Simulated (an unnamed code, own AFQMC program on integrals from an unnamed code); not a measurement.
# The selenium atom (triplet): quantum Monte Carlo beside coupled cluster, def2-SVP, part 2 of 2

unnamed code, Gaussian basis, and an in-house AFQMC program on its integrals; all values are calculated; def2-SVP, frozen cores.

## Step 13: CCSDTQ on UHF

Contents of in.yaml:

```yaml
crystal:
  periodic: [false, false, false]
  atoms:
    - {symbol: Se, position_ang: [0.000000, 0.000000, 0.000000]}
basis:
  gaussian: {orbitals: def2-SVP}
magnetization: {spin_polarized: true, initial_magnetization: 2}
correlation: {method: ccsdtq, electrons: outside_noble_gas}
```

Command:

```sh
> dft run in.yaml --threads 1 --pin off --events-out ev --progress --plain --max-ram 24576MiB --backend cuda --devices 0, --max-vram 18GiB
```

Standard output:

```text
Functional definition: HF
  name "HF"
  cite "Fock, Z. Phys. 61, 126 (1930) doi:10.1007/BF01340294"
  parent pbe
  exchange = exact_x
  correlation = 0
283 factors; integrals over basis functions are off by at most 4.8e-8 eV
mean field evaluation 1: about -65294.3736 eV, gradient 4.0e0 eV
mean field evaluation 2: about -65294.3743 eV, gradient 4.0e0 eV
mean field evaluation 4: about -65294.5290 eV, gradient 3.7e-1 eV
mean field evaluation 8: about -65294.5303 eV, gradient 7.7e-4 eV
mean field evaluation 16: about -65294.5303 eV, gradient 3.1e-2 eV
mean field evaluation 32: about -65294.0666 eV, gradient 6.9e0 eV
mean field evaluation 64: about -65294.5301 eV, gradient 1.5e-1 eV
mean field -65294.53028722 eV, -2399.5297298330 hartree, gradient 4.0e-6 eV, S^2 2.006864; 4 other end points of the search recorded, 0 dependent functions left out
14 core orbitals not correlated: weight in the atoms' cores, before any rotation towards them, 1.000 or more for the frozen orbitals, at most 0.000 for the correlated occupied ones
reference -65294.53028722 eV, -2399.5297298330 hartree; 4, 2 occupied and 14, 16 virtual orbitals, 283 factors
second order -2.02363546 eV of doubles, -0.00000000 eV of singles
cycle   1  -2.36195741 eV  change   -3.4e-1 eV  update   4.0e-2
cycle   2  -2.49772432 eV  change   -1.4e-1 eV  update   1.4e-2
cycle   3  -2.50285723 eV  change   -5.1e-3 eV  update   2.6e-3
cycle   4  -2.50323525 eV  change   -3.8e-4 eV  update   5.8e-4
cycle   5  -2.50316168 eV  change    7.4e-5 eV  update   1.8e-4
cycle   6  -2.50325009 eV  change   -8.8e-5 eV  update   4.2e-5
cycle   7  -2.50324195 eV  change    8.1e-6 eV  update   9.8e-6
cycle   8  -2.50323728 eV  change    4.7e-6 eV  update   2.2e-6
cycle   9  -2.50323789 eV  change   -6.1e-7 eV  update   7.1e-7
Total energy: -65297.03352510 eV, -2399.6217221286 hartree
```

Run time: 6 s. Hardware: 1 × NVIDIA H100 80GB HBM3 with 1 thread of AMD EPYC 7R13 (Zen 3), shared host; peak host memory 1.5 GiB.

From the report: ⟨S²⟩ of the determinant 2.007 (pure triplet: 2.00); correlation -2.5032 eV; T1 0.007; largest double amplitude 0.06.

## Step 14: Phaseless AFQMC, CISD trial on UHF

It reads the integrals that the CCSD(T) run on this determinant wrote.

Command:

```sh
> afqmc ham --method phaseless --trial cisd --walkers 4000 --populations 20 --least-time 60 --time-step 0.005 --steps-per-block 50 --equilibration-blocks 28 --max-blocks 4000 --target-error 9e-05 --factor-cut 1e-05 --start spin_pure --seed 1897 --release-times 0.24,0.5,1,1.5 --release-step 0.02 --release-every 3 --taylor-order 6
```

Standard output:

```text
orbitals 18  electrons 4 2  factors 108 of 221
reference energy -2399.52972979 Eh
CCSD correlation -0.09044979 Eh in 8 cycles, weight of the determinant in the CISD state 0.9501
energy of the start -2399.620140 Eh
 block  time / (1/Eh)  mean weight  energy / Eh
     1     0.250  1.0001  -2399.619864
     2     0.500  1.0000  -2399.620162
     3     0.750  1.0000  -2399.620525
     4     1.000  1.0001  -2399.620917
     5     1.250  1.0000  -2399.621148
     6     1.500  1.0000  -2399.621259
     7     1.750  1.0000  -2399.621441
     8     2.000  1.0000  -2399.621411
     9     2.250  0.9999  -2399.621465
    10     2.500  1.0000  -2399.621664
    11     2.750  0.9998  -2399.621739
    12     3.000  0.9999  -2399.621672
    13     3.250  0.9998  -2399.621740
    14     3.500  1.0001  -2399.621690
    15     3.750  0.9999  -2399.621657
    16     4.000  0.9998  -2399.621559
    17     4.250  0.9999  -2399.621689
    18     4.500  0.9998  -2399.621601
    19     4.750  0.9999  -2399.621650
    20     5.000  1.0001  -2399.621672
    21     5.250  1.0000  -2399.621737
    22     5.500  0.9999  -2399.621656
    23     5.750  1.0000  -2399.621636
    24     6.000  1.0000  -2399.621625
    25     6.250  1.0002  -2399.621705
    26     6.500  0.9999  -2399.621570
    27     6.750  1.0000  -2399.621685
    28     7.000  1.0000  -2399.621648
    29     7.250  1.0001  -2399.621716
    30     7.500  1.0001  -2399.621532
    31     7.750  0.9998  -2399.621614
    32     8.000  1.0001  -2399.621565
    33     8.250  1.0000  -2399.621627
    34     8.500  1.0000  -2399.621618
    35     8.750  1.0000  -2399.621737
    36     9.000  0.9998  -2399.622995
    37     9.250  1.0000  -2399.621614
    38     9.500  1.0000  -2399.621711
    39     9.750  1.0002  -2399.621693
    40    10.000  0.9999  -2399.621709
    41    10.250  1.0000  -2399.621705
    42    10.500  1.0000  -2399.621676
    43    10.750  1.0001  -2399.621686
    44    11.000  1.0002  -2399.621771
    45    11.250  0.9998  -2399.621830
    46    11.500  0.9999  -2399.621806
    47    11.750  1.0001  -2399.621600
    48    12.000  1.0000  -2399.621641
    49    12.250  1.0000  -2399.621705
    50    12.500  1.0003  -2399.621789
    51    12.750  1.0000  -2399.621822
    52    13.000  0.9998  -2399.621874
    53    13.250  0.9998  -2399.621759
    54    13.500  0.9999  -2399.621649
    55    13.750  1.0001  -2399.621646
    56    14.000  1.0001  -2399.621623
    57    14.250  0.9998  -2399.621707
    58    14.500  0.9999  -2399.621584
    59    14.750  0.9998  -2399.621517
    60    15.000  0.9999  -2399.621612
    61    15.250  1.0002  -2399.621680
    62    15.500  1.0001  -2399.621654
    63    15.750  1.0000  -2399.621594
    64    16.000  1.0001  -2399.621689
    65    16.250  1.0000  -2399.621697
    66    16.500  1.0001  -2399.621559
    67    16.750  1.0001  -2399.621586
    68    17.000  0.9998  -2399.621554
    69    17.250  1.0001  -2399.621511
    70    17.500  1.0000  -2399.621586
    71    17.750  0.9999  -2399.621550
    72    18.000  1.0001  -2399.621596
    73    18.250  1.0002  -2399.621460
    74    18.500  0.9999  -2399.621602
    75    18.750  0.9998  -2399.621525
    76    19.000  1.0001  -2399.621550
    77    19.250  0.9997  -2399.621664
    78    19.500  1.0001  -2399.621391
error from the spread of 20 populations
released: time / (1/Eh)  energy / Eh  error  mean overlap
  0.24  -2399.621644  0.000021  1.0017
  0.50  -2399.621644  0.000019  1.0025
  1.00  -2399.621724  0.000013  0.9984
  1.50  -2399.621716  0.000017  1.0013
energy -2399.621672 +/- 0.000039 Eh
```

Hardware: 1 × NVIDIA H100 80GB HBM3 with 1 thread of AMD EPYC 7R13 (Zen 3), shared host.

Energy -65297.0322 ± 0.0010 eV. Caveats: constraint bias not in the error.

## Step 15: Phaseless AFQMC, single-determinant trial on UHF

It reads the integrals that the CCSD(T) run on this determinant wrote.

Command:

```sh
> afqmc ham --method phaseless --trial hf --walkers 4000 --populations 20 --least-time 40 --time-step 0.005 --steps-per-block 20 --equilibration-blocks 112 --max-blocks 4000 --target-error 0.00045 --factor-cut 1e-05 --start spin_pure --seed 9365 --taylor-order 6
```

Standard output:

```text
orbitals 18  electrons 4 2  factors 108 of 221
reference energy -2399.52972979 Eh
CCSD correlation -0.09044979 Eh in 8 cycles, weight of the determinant in the CISD state 0.9501
energy of the start -2399.529787 Eh
 block  time / (1/Eh)  mean weight  energy / Eh
     1     0.100  1.0003  -2399.545713
     2     0.200  1.0006  -2399.558249
     3     0.300  1.0004  -2399.568009
     4     0.400  1.0006  -2399.576274
     5     0.500  1.0006  -2399.582724
     6     0.600  1.0004  -2399.588991
     7     0.700  1.0002  -2399.593133
     8     0.800  1.0001  -2399.597059
     9     0.900  1.0003  -2399.601213
    10     1.000  1.0002  -2399.604414
    11     1.100  1.0001  -2399.606108
    16     1.600  1.0000  -2399.614675
    21     2.100  1.0001  -2399.617741
    26     2.600  1.0000  -2399.619294
    31     3.100  0.9998  -2399.621690
    36     3.600  0.9999  -2399.622564
    41     4.100  0.9999  -2399.621562
    46     4.600  1.0001  -2399.621387
    51     5.100  1.0001  -2399.622475
    56     5.600  0.9999  -2399.620114
    61     6.100  1.0001  -2399.623176
    66     6.600  0.9998  -2399.621090
    71     7.100  0.9999  -2399.621515
    76     7.600  1.0000  -2399.623671
    81     8.100  0.9998  -2399.622949
    86     8.600  1.0001  -2399.621574
    91     9.100  1.0001  -2399.621264
    96     9.600  0.9998  -2399.620591
   101    10.100  0.9998  -2399.620549
   106    10.600  1.0001  -2399.619851
   111    11.100  1.0002  -2399.619861
   116    11.600  1.0001  -2399.619442
   121    12.100  0.9998  -2399.618358
   126    12.600  1.0001  -2399.621548
   131    13.100  1.0000  -2399.622725
   136    13.600  0.9999  -2399.623412
   141    14.100  0.9996  -2399.623594
   146    14.600  0.9998  -2399.620253
   151    15.100  0.9999  -2399.620336
   156    15.600  0.9998  -2399.621270
   161    16.100  0.9999  -2399.620414
   166    16.600  1.0002  -2399.620793
   171    17.100  0.9997  -2399.620158
   176    17.600  0.9998  -2399.619549
   181    18.100  1.0001  -2399.619756
   186    18.600  1.0000  -2399.619514
   191    19.100  1.0002  -2399.619744
   196    19.600  0.9999  -2399.619244
   201    20.100  0.9999  -2399.618860
   206    20.600  0.9999  -2399.621319
   211    21.100  0.9998  -2399.620962
   216    21.600  0.9999  -2399.622432
   221    22.100  1.0000  -2399.619581
   226    22.600  1.0002  -2399.618590
   231    23.100  1.0000  -2399.618864
error from the spread of 20 populations
energy -2399.620318 +/- 0.000403 Eh
```

Energy -65296.9953 ± 0.0110 eV. Caveats: constraint bias not in the error.

## Step 16: Free-projection AFQMC, CISD trial on UHF

It reads the integrals that the CCSD(T) run on this determinant wrote.

Command:

```sh
> afqmc ham --method free --trial cisd --walkers 4000 --time-step 0.03 --max-blocks 4000 --target-error 0.00018 --factor-cut 1e-05 --seed 6118 --times 0,0.3,0.6,1.2,1.8,2.4,3.6,4.8,6 --taylor-order 8
```

Standard output:

```text
orbitals 18  electrons 4 2  factors 108 of 221
reference energy -2399.52972979 Eh
CCSD correlation -0.09044979 Eh in 8 cycles, weight of the determinant in the CISD state 0.9501
repeat  energy at the last time / Eh  error
    10  -2399.621714  0.000013
    20  -2399.621756  0.000020
    30  -2399.621757  0.000017
time / (1/Eh)  energy / Eh  error  mean overlap
  0.00  -2399.620182  0.000005  1.0524
  0.30  -2399.621128  0.000006  1.0519
  0.60  -2399.621458  0.000009  1.0522
  1.20  -2399.621659  0.000010  1.0524
  1.80  -2399.621714  0.000010  1.0521
  2.40  -2399.621736  0.000013  1.0507
  3.60  -2399.621747  0.000011  1.0488
  4.80  -2399.621738  0.000011  1.0465
  6.00  -2399.621758  0.000016  1.0435
energy -2399.621758 +/- 0.000016 Eh
```

Energy -65297.0345 ± 0.0004 eV. Caveats: remainder of the start not in the error.

## Step 17: All levels side by side

The full CI on restricted orbitals is not used as the yardstick for these unrestricted rows.

On the UHF determinant, counted from CCSDTQ (a yardstick, not exact):

```csv
level,energy (eV),from CCSDTQ (kJ/mol),statistical error (kJ/mol)
HF,-65294.5303,+241.5,
MP2,-65296.5538,+46.3,
CCSD,-65296.9915,+4.1,
CCSD(T),-65297.0242,+0.9,
CCSDT(Q),-65297.0331,0.0,
CCSDTQ,-65297.0335,0.0,
"Phaseless AFQMC, CISD trial, step 0.005, 4000 walkers",-65297.0322,+0.1,0.1
"Phaseless AFQMC, single-determinant trial, step 0.005, 4000 walkers",-65296.9953,+3.7,1.1
"Free-projection AFQMC, CISD trial, step 0.03, 4000 walkers",-65297.0345,-0.1,0.0
```

The functionals' totals stand on their own zeros and serve differences with other points: PBE -65329.917 eV; r2SCAN -65339.656 eV; PBE0 -65332.116 eV; B3LYP -65340.801 eV; wB97M-V -65336.298 eV; B2PLYP -65328.392 eV.

## Step 18: Outcome

This closing draws on all 2 parts.

| quantity | value |
| --- | --- |
| CCSD(T) on UHF from CCSDTQ | +0.9 kJ/mol |
| Phaseless AFQMC, CISD trial on UHF from CCSDTQ | +0.1 ± 0.1 kJ/mol |
| Phaseless AFQMC, single-determinant trial on UHF from CCSDTQ | +3.7 ± 1.1 kJ/mol |
| Free-projection AFQMC, CISD trial on UHF from CCSDTQ | -0.1 ± 0.0 kJ/mol |

What this shows: On UHF the phaseless walk with the CISD trial lies +0.1 kJ/mol from CCSDTQ, within three error bars. A single-determinant trial moves the result by +3.6 kJ/mol. Free projection has no constraint; at the last time it gives -0.1 ± 0.0 kJ/mol, and from a start that isn't spin pure other spins can mix in. Error bars are statistical and leave out the constraint, the time step and what remains of the start.
